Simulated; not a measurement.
# GaP: a line through a two-coordinate scan, part 2 of 2

How does the energy of GaP (R-3m, No. 166; 12 atoms in the cell) vary with slide along a2, at slide along a1 = 0.167?

DFT LDA, scalar-relativistic, plane waves, PAW.

## Step 6: The run at (2/12, 5/12) of the map's two axes

The input, input.yaml:

```yaml
crystal:
  lattice:
    - [-1.8972662909, -3.2861616113, 0.0]
    - [1.8972662909, -3.2861616113, 0.0]
    - [0.4743165727, -1.9169276066, 18.9014731021]
  atoms:
    - { symbol: Ga, position: [0.9828952601, 0.9572381502, 0.1026284396] }
    - { symbol: Ga, position: [0.2606730378, 0.1516825946, 0.4359617729] }
    - { symbol: Ga, position: [0.5384508156, 0.3461270391, 0.7692951062] }
    - { symbol: Ga, position: [0.9615547399, 0.9038868498, 0.2306715604] }
    - { symbol: Ga, position: [0.2393325177, 0.0983312943, 0.5640048938] }
    - { symbol: Ga, position: [0.5171102955, 0.2927757387, 0.8973382271] }
    - { symbol: P, position: [0.8792191508, 0.6980478769, 0.7246850955] }
    - { symbol: P, position: [0.3236635952, 0.309158988, 0.0580184288] }
    - { symbol: P, position: [0.601441373, 0.5036034324, 0.3913517622] }
    - { symbol: P, position: [0.8985641826, 0.7464104565, 0.6086149045] }
    - { symbol: P, position: [0.1763419604, -0.0591450991, 0.9419482378] }
    - { symbol: P, position: [0.6207864048, 0.551966012, 0.2752815712] }
basis:
  ecutwfc: 420
kpoints:
  mp_grid: { grid: [8, 8, 2] }
hamiltonian:
  xc: lda
  pseudopotentials: { kind: paw, paw: { folder: soft_1 } }
scf:
  occupations: { method: gaussian, width: 0.05 }
output:
  forces: true
  stress: true
  eigenvalues: true
  write_density: true
  write_potential: true
  elf: true
  volumetric_format: npy
```

The run is started by

```console
$ dft run input.yaml --threads 2 --pin off --max-ram 4096MiB --backend cpu --events-out ev --progress --plain --runs-dir out
```

What it wrote, shortened:

```text
Warning: <dir> the record states the generating functional pbe (its physics header spells it `PBE`), which answers neither for hamiltonian.xc's functional nor for the lda family's — results may be inconsistent (PPs are generated against a specific XC)
[...]
Warning: crystal.symmetry: narrowed to the stabiliser of the k-point mesh — unitary ops 4 → 2; excluded 2 operations that carry a point of the 8×8×2 mesh (shift [0, 0, 0]) off the mesh (the run samples exactly the mesh kpoints.mp_grid names, as under crystal.symmetry.detect: false, and [...]
Warning: RAYON_NUM_THREADS=2 ignored (pool sized by the plan → 2); use --threads N
[...]
Pseudopotentials: kind: paw
Pseudopotential: Ga, paw, valence charge 13, recommended cutoff 420 eV (normal), <dir>
Pseudopotential: P, paw, valence charge 5, recommended cutoff 420 eV (normal), <dir>
Functional definition: SPW92
[...]
Crystal: 12 atoms, lattice volume = 235.691 Å³
Basis set: ecut = 420 eV, 4609 PW (Γ)
Bands: 66, of which v1, the nominal top of the filled ones, is band 54 counted from 1 (53 counted from 0)
Symmetry: 2 space group operations
k-points: 68 of 128
[...]
SCF iter   1: F=—  HF=-26600.605317 eV  |F-HF|=—  |Δ(HF+E_count)|=         —  Δρ=4.19e-2  dr2=4.43e0  ethr=3.10e-3  ⟨swp⟩=8.2  Hψ=19290  notcnv=0  defer=73
[...]
SCF iter  14: F=-26599.442505 eV  HF=-26599.442505 eV  |F-HF|=7.81e-8  |Δ(HF+E_count)|=   3.83e-9  Δρ=3.74e-6  dr2=3.91e-8  ethr=9.26e-11  ⟨swp⟩=9.8  Hψ=30030  notcnv=0
[...]
SCF converged after 14 iterations
Free energy (F): -26599.442505 eV
[...]
E sigma→0 (E₀):  -26599.439926 eV
Entropy (-TS):   -0.005158 eV (-0.430 meV/atom)
Fermi energy:    7.518238 eV
[...]
--- Forces (eV/Å), atoms counted from 1 ---
  atom   1  Ga     0.19282261     0.10792724    -0.34023081
  atom   2  Ga    -0.00086905    -0.00128011    -0.04206907
  atom   3  Ga    -0.10252573    -0.06607095    -0.22023611
  atom   4  Ga     0.10252573     0.06607095     0.22023611
  atom   5  Ga     0.00086905     0.00128011     0.04206907
  atom   6  Ga    -0.19282261    -0.10792724     0.34023081
  atom   7  P      0.02531466     0.01905090     0.14361965
  atom   8  P      0.10992668     0.08192689     0.28550249
[...]
--- Stress (GPa, compression-positive) ---
       -0.394156       0.204134       1.490583
        0.204134      -0.642761       0.947322
        1.490583       0.947322       0.553012
  P = ⅓ Tr σ = -0.1613 GPa (-1.613 kbar)
--- Band table (eV; the first three rows and the last of 68) ---
[...]
```

It took 26 s on 2 threads of Intel Xeon 6975P-C (Granite Rapids), shared host; peak memory 0.99 GiB.

Axes a, b and c in the maps are those of this run's conventional cell (a, b, c = 6.572, 3.795, 19.099 Å).

Density in a lattice plane of the grid's cell (edges 6.57 and 19.10 Å, at 0.500 of the third edge), which holds Ga and P.

Ten even steps from '0' (0.02 e/Å³) to '9' (21.17 e/Å³):
```
00000000
01900000
00000000
00000000
04000000
00000000
00000000
00000000
00090000
00000000
00080000
00000000
00000000
00000000
00000400
00000000
00000000
00009100
00000000
00000000
```
Columns run along the first of these edges and rows up along the second, over one cell in 8 and 20 even steps from the bottom left corner. Atoms in the plane (fractional): Ga at (0.54, 0.10), Ga at (0.35, 0.44), Ga at (0.15, 0.77), Ga at (0.60, 0.23), Ga at (0.40, 0.56), Ga at (0.21, 0.90), P at (0.80, 0.72), P at (0.19, 0.06), P at (1.00, 0.39), P at (0.75, 0.61), P at (0.56, 0.94), P at (0.95, 0.28).

ELF in the same plane.

Ten even steps from ' ' (0.01) to '@' (0.91):
```
  ::::%%--::**  
::..  ++####--  
::====--....    
--::--::    ::::
++  ::..  ****##
++::..    ++==##
        ..++@@##
..  ::::::@@  %%
    ::  ::**++--
    **##**      
++**::  ::    --
  @@--::::  ..%%
@@++..      ..##
==++    ..::++##
****  ..::  ++##
::    ::--::--::
  ....--====::  
--####++  ..::  
**::==%%::::    
::##**..**##::  
```
Columns run along the first of these edges and rows up along the second, over one cell in 8 and 20 even steps from the bottom left corner. Atoms in the plane (fractional): Ga at (0.54, 0.10), Ga at (0.35, 0.44), Ga at (0.15, 0.77), Ga at (0.60, 0.23), Ga at (0.40, 0.56), Ga at (0.21, 0.90), P at (0.80, 0.72), P at (0.19, 0.06), P at (1.00, 0.39), P at (0.75, 0.61), P at (0.56, 0.94), P at (0.95, 0.28).

Both are smooth fields of the valence electrons: close to the nuclei they are not physical.

The highest ELF values outside the cores: 0.93 on the P–Ga line, 0.8 Å from P; 0.92 in the shell around P, 0.7 Å from P; 0.90 on the P–P line, 1.1 Å from P.

That is 2159 mJ/m² from the zero.

## Step 7: Grid point (2/12, 11/12) of the map's two axes

The input, input.yaml:

```yaml
crystal:
  lattice:
    - [-1.8972662909, -3.2861616113, 0.0]
    - [1.8972662909, -3.2861616113, 0.0]
    - [1.4229497182, -3.5600084123, 18.9014731021]
  atoms:
    - { symbol: Ga, position: [0.9828952601, 0.9059239304, 0.1026284396] }
    - { symbol: Ga, position: [0.2606730378, -0.0662982918, 0.4359617729] }
    - { symbol: Ga, position: [0.5384508156, -0.038520514, 0.7692951062] }
    - { symbol: Ga, position: [0.9615547399, 0.7885510696, 0.2306715604] }
    - { symbol: Ga, position: [0.2393325177, -0.1836711526, 0.5640048938] }
    - { symbol: Ga, position: [0.5171102955, -0.1558933748, 0.8973382271] }
    - { symbol: P, position: [0.8792191507, 0.3357053291, 0.7246850955] }
    - { symbol: P, position: [0.3236635952, 0.2801497736, 0.0580184288] }
    - { symbol: P, position: [0.601441373, 0.3079275513, 0.3913517622] }
    - { symbol: P, position: [0.8985641826, 0.4421030042, 0.6086149045] }
    - { symbol: P, position: [0.1763419604, -0.530119218, 0.9419482378] }
    - { symbol: P, position: [0.6207864048, 0.4143252264, 0.2752815712] }
basis:
  ecutwfc: 420
kpoints:
  mp_grid: { grid: [8, 8, 2] }
hamiltonian:
  xc: lda
  pseudopotentials: { kind: paw, paw: { folder: soft_1 } }
scf:
  occupations: { method: gaussian, width: 0.05 }
output:
  forces: true
  stress: true
  eigenvalues: true
```

The run is started by

```console
$ dft run input.yaml --threads 2 --pin off --max-ram 4096MiB --backend cpu --events-out ev --progress --plain --runs-dir out
```

What it wrote, shortened:

```text
Warning: <dir> the record states the generating functional pbe (its physics header spells it `PBE`), which answers neither for hamiltonian.xc's functional nor for the lda family's — results may be inconsistent (PPs are generated against a specific XC)
[...]
Warning: crystal.symmetry: narrowed to the stabiliser of the k-point mesh — unitary ops 4 → 2; excluded 2 operations that carry a point of the 8×8×2 mesh (shift [0, 0, 0]) off the mesh (the run samples exactly the mesh kpoints.mp_grid names, as under crystal.symmetry.detect: false, and [...]
Warning: RAYON_NUM_THREADS=2 ignored (pool sized by the plan → 2); use --threads N
[...]
[... 4 set-up lines as earlier in the session ...]
[...]
Crystal: 12 atoms, lattice volume = 235.691 Å³
Basis set: ecut = 420 eV, 4617 PW (Γ)
Bands: 66, of which v1, the nominal top of the filled ones, is band 54 counted from 1 (53 counted from 0)
[... 1 set-up line as earlier in the session ...]
k-points: 68 of 128
[...]
SCF iter   1: F=—  HF=-26602.230533 eV  |F-HF|=—  |Δ(HF+E_count)|=         —  Δρ=4.43e-2  dr2=4.58e0  ethr=3.10e-3  ⟨swp⟩=8.7  Hψ=19545  notcnv=0  defer=20
[...]
SCF iter   9: F=-26600.951862 eV  HF=-26600.951862 eV  |F-HF|=3.25e-8  |Δ(HF+E_count)|=   8.51e-8  Δρ=2.44e-6  dr2=3.48e-8  ethr=9.26e-11  ⟨swp⟩=13.2  Hψ=20263  notcnv=0
[...]
SCF converged after 9 iterations
Free energy (F): -26600.951862 eV
[...]
E sigma→0 (E₀):  -26600.951862 eV
Entropy (-TS):   -0.000001 eV (-0.000 meV/atom)
Fermi energy:    7.681960 eV
[...]
--- Forces (eV/Å), atoms counted from 1 ---
  atom   1  Ga    -0.19064062    -0.11006781    -0.00742273
  atom   2  Ga    -0.00796272    -0.00460327    -0.00550307
  atom   3  Ga    -0.09448167    -0.05451167    -0.02791371
  atom   4  Ga     0.09448167     0.05451167     0.02791371
  atom   5  Ga     0.00796272     0.00460327     0.00550307
  atom   6  Ga     0.19064062     0.11006781     0.00742273
  atom   7  P      0.01505282     0.00873347     0.00563143
  atom   8  P      0.65924735     0.38071652    -0.44097513
[...]
--- Stress (GPa, compression-positive) ---
       -0.077377      -0.082422       1.161000
       -0.082422       0.016014       0.669771
        1.161000       0.669771      -0.546579
  P = ⅓ Tr σ = -0.2026 GPa (-2.026 kbar)
--- Band table (eV; the first three rows and the last of 68) ---
[...]
```

Wall time 16 s (2 threads of Intel Xeon 6975P-C (Granite Rapids), shared host); peak memory 0.98 GiB.

That is 220 mJ/m² from the zero.

## Step 8: The line in numbers

What follows sums up all 2 parts.

| slide along a2 | step | energy (mJ/m²) | slope (mJ/m² per unit fraction) | pressure (GPa) | band gap on the k-mesh (eV) | largest force on an atom (eV/Å) |
| --- | --- | --- | --- | --- | --- | --- |
| 0.000 | – | 303 | 2017 | −0.239 | 0.19 | 1.00 |
| 0.083 | – | 562 | 4207 | −0.307 | 0.10 | 1.28 |
| 0.167 | 3 | 996 | 6044 | −0.334 | 0.00 | 1.47 |
| 0.250 | 4 | 1517 | 6351 | −0.299 | 0.00 | 1.31 |
| 0.333 | 5 | 1977 | 4167 | −0.201 | 0.00 | 0.80 |
| 0.417 | 6 | 2159 | 93 | −0.161 | 0.00 | 0.41 |
| 0.500 | – | 1977 | −4167 | −0.201 | 0.00 | 0.80 |
| 0.583 | – | 1517 | −6351 | −0.299 | 0.00 | 1.31 |
| 0.667 | – | 996 | −6044 | −0.334 | 0.00 | 1.47 |
| 0.750 | – | 562 | −4207 | −0.307 | 0.10 | 1.28 |
| 0.833 | – | 303 | −2017 | −0.239 | 0.19 | 1.00 |
| 0.917 | 7 | 220 | 0 | −0.203 | 0.26 | 0.88 |

Energies count from the perfect crystal. Rows without a step come from runs not printed here or follow by symmetry. Slopes come from the forces (and the stress, where the cell changes), not from differences of energies.

**Reading.** The lowest point computed on the line is at 0.917, 220 mJ/m² from the zero. The highest point computed, at 0.417, lies 1939 mJ/m² above the lowest. The gap on the mesh reads zero on part of the line; semilocal functionals close small gaps early. This is one cut through a surface in two coordinates; the map's lowest point lies off it. A rigid map gives upper bounds: relaxing the other coordinates can only lower a point. The gap on the mesh closes on part of the grid.
